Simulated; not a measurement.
# BGeC+ (singlet): inputs that go wrong

3 inputs are run for BGeC+ (singlet) as typed; the log has to tell whether the result can be used and what must change.

Computed with an electronic-structure code, Gaussian basis. Level: the settings change from run to run.

18 further runs of the same task are left out: 9 that didn't finish, 9 set aside as unsound or not needed.

### 1 The system

The geometry is a PBE0/def2-TZVP stationary point (not a proven minimum) of the parent state, kept for this charge and spin. No spin-orbit coupling is included. The filled d shell of Ge may be among the frozen orbitals whatever the setting's name suggests; the logs give the count.

3 atoms, charge 1, spin multiplicity 1.

Atoms are counted from 1 here; the program's logs count them from 0.

Bond lengths: B1–C2 1.369 Å, C2–Ge3 1.758 Å. Angles: B1–C2–Ge3 180.0°.

### 2 Input 1

The input, in.yaml:

```yaml
crystal:
  periodic: [false, false, false]
  atoms:
    - {symbol: B, position_ang: [0.000000, 0.000000, 1.498600]}
    - {symbol: C, position_ang: [0.000000, 0.000000, 0.129600]}
    - {symbol: Ge, position_ang: [0.000000, 0.000000, -1.628200]}
basis:
  gaussian: {orbitals: cc-pVDZ}
total_charge: 1
correlation: {active_space: {window: {electrons: 2, orbitals: 2}, places: [1, 2]}}
```

The run is started by

```console
> dft run in.yaml --threads 1 --pin off --events-out ev --progress --plain --max-ram 2393MiB
```

Standard output:

```text
Error: invalid value for `correlation.active_space`: name one of window, places and ras
```

Wall time 0.03 s (1 thread of Intel Xeon at 2.50GHz, shared host).

Diagnosis: The run was refused. The active space is defined twice. Cure: keep one definition.

### 3 Input 2

The input, in.yaml:

```yaml
crystal:
  periodic: [false, false, false]
  atoms:
    - {symbol: B, position_ang: [0.000000, 0.000000, 0.793059]}
    - {symbol: C, position_ang: [0.000000, 0.000000, 0.068584]}
    - {symbol: Ge, position_ang: [0.000000, 0.000000, -0.861643]}
basis:
  gaussian: {orbitals: cc-pVDZ}
total_charge: 1
magnetization: {spin_polarized: false}
hamiltonian: {xc: hf}
output: {forces: true, orbitals: {seedname: orbitals}}
```

Same command.

Standard output:

```text
Functional definition: HF
  name "HF"
  cite "Fock, Z. Phys. 61, 126 (1930) doi:10.1007/BF01340294"
  parent pbe
  exchange = exact_x
  correlation = 0
602 factors; integrals over basis functions are off by at most 3.5e-4 eV
mean field evaluation 1: about -58041.5421 eV, gradient 9.0e1 eV
mean field evaluation 2: about -58042.0438 eV, gradient 8.9e1 eV
mean field evaluation 4: about -58062.4429 eV, gradient 1.3e1 eV
mean field evaluation 8: about -58063.5893 eV, gradient 6.5e-1 eV
mean field evaluation 16: about -58063.6441 eV, gradient 2.1e-4 eV
mean field evaluation 32: about -58041.5421 eV, gradient 9.0e1 eV
mean field -58063.64414864 eV, -2133.7995655110 hartree, gradient 8.7e-6 eV, S^2 0.000000; 0 other end points of the search recorded, 0 dependent functions left out
the calculation of the forces begins
reference -58063.64414864 eV, -2133.7995655110 hartree; 21, 21 occupied and 34, 34 virtual orbitals, 602 factors
Total energy: -58063.64414864 eV, -2133.7995655110 hartree
Atom 0 at     0.000000     0.000000     0.793059 Å, force     0.000000     0.000000   215.070980 eV/Å
Atom 1 at     0.000000     0.000000     0.068584 Å, force    -0.000000    -0.000000    24.403753 eV/Å
Atom 2 at     0.000000     0.000000    -0.861643 Å, force    -0.000000    -0.000000  -239.474733 eV/Å
Dipole moment:    -0.000000    -0.000000    -0.441271 e Å
```

Run time: 3 s. Hardware: 1 thread of Intel Xeon at 2.50GHz, shared host.

Diagnosis: The run converged, which proves nothing about the input. The coordinates are scaled by the bohr-ångström factor. The shortest distance is 0.72 Å, against 1.37 Å in the geometry of step 1. Its energy belongs to another geometry. To mend it, restore the coordinates in ångström.

### 4 Input 3

The input, in.yaml:

```yaml
crystal:
  periodic: [false, false, false]
  atoms:
    - {symbol: B, position_ang: [0.000000, 0.000000, 1.498600]}
    - {symbol: C, position_ang: [0.000000, 0.000000, 0.129600]}
    - {symbol: Ge, position_ang: [0.000000, 0.000000, -1.628200]}
basis:
  gaussian: {orbitals: cc-pVDZ}
total_charge: 1
magnetization: {spin_polarized: false}
hamiltonian: {xc: {name: PBE}}
correlation: {method: qcisd_t, electrons: outside_noble_gas, diis_vectors: 2}
scf: {omitted_lower_state_checks: [cluster_reference]}
output: {forces: true}
```

Same command.

Standard output:

```text
Error: YAML parse error: error: line 12 column 23: unknown variant `qcisd_t`, expected one of mp2, rpa, ccsd, ccsd_t, bccd, bccd_t, ccsdt, ccsdt_q, ccsdt_q_b, ccsdtq, fci, sc_nevpt2, fic_nevpt4_sd, fic_mrcisd_q, fic_mrcisd_q_relaxed
  --> <input>:12:23
   |
10 | magnetization: {spin_polarized: false}
11 | hamiltonian: {xc: {name: PBE}}
12 | correlation: {method: qcisd_t, electrons: outside_noble_gas, diis_vectors: 2}
   |                       ^ unknown variant `qcisd_t`, expected one of mp2, rpa, ccsd, ccsd_t, bccd, bccd_t, ccsdt, ccsdt_q, ccsdt_q_b, ccsdtq, fci, sc_nevpt2, fic_nevpt4_sd, fic_mrcisd_q, fic_mrcisd_q_relaxed
13 | scf: {omitted_lower_state_checks: [cluster_reference]}
14 | output: {forces: true}
   |
```

Run time: 0.03 s. Hardware: 1 thread of Intel Xeon at 2.50GHz, shared host.

What is wrong: The run was refused. The method's name isn't one that the program knows. Cure: name one from the list in the message.

### 5 How the runs ended

| input | level | ended | cause | time |
| --- | --- | --- | --- | --- |
| 1 | CASSCF(2,2)/cc-pVDZ | refused | the active space is defined twice | 0.03 s |
| 2 | HF/cc-pVDZ | converged | the coordinates are scaled by the bohr-ångström factor | 3 s |
| 3 | 'qcisd_t'/cc-pVDZ | refused | the method's name isn't one that the program knows | 0.03 s |

2 refused, 1 converged. The input that converges on a wrong geometry or spin is the dangerous one: no error points at it, so geometry and ⟨S²⟩ have to be checked.
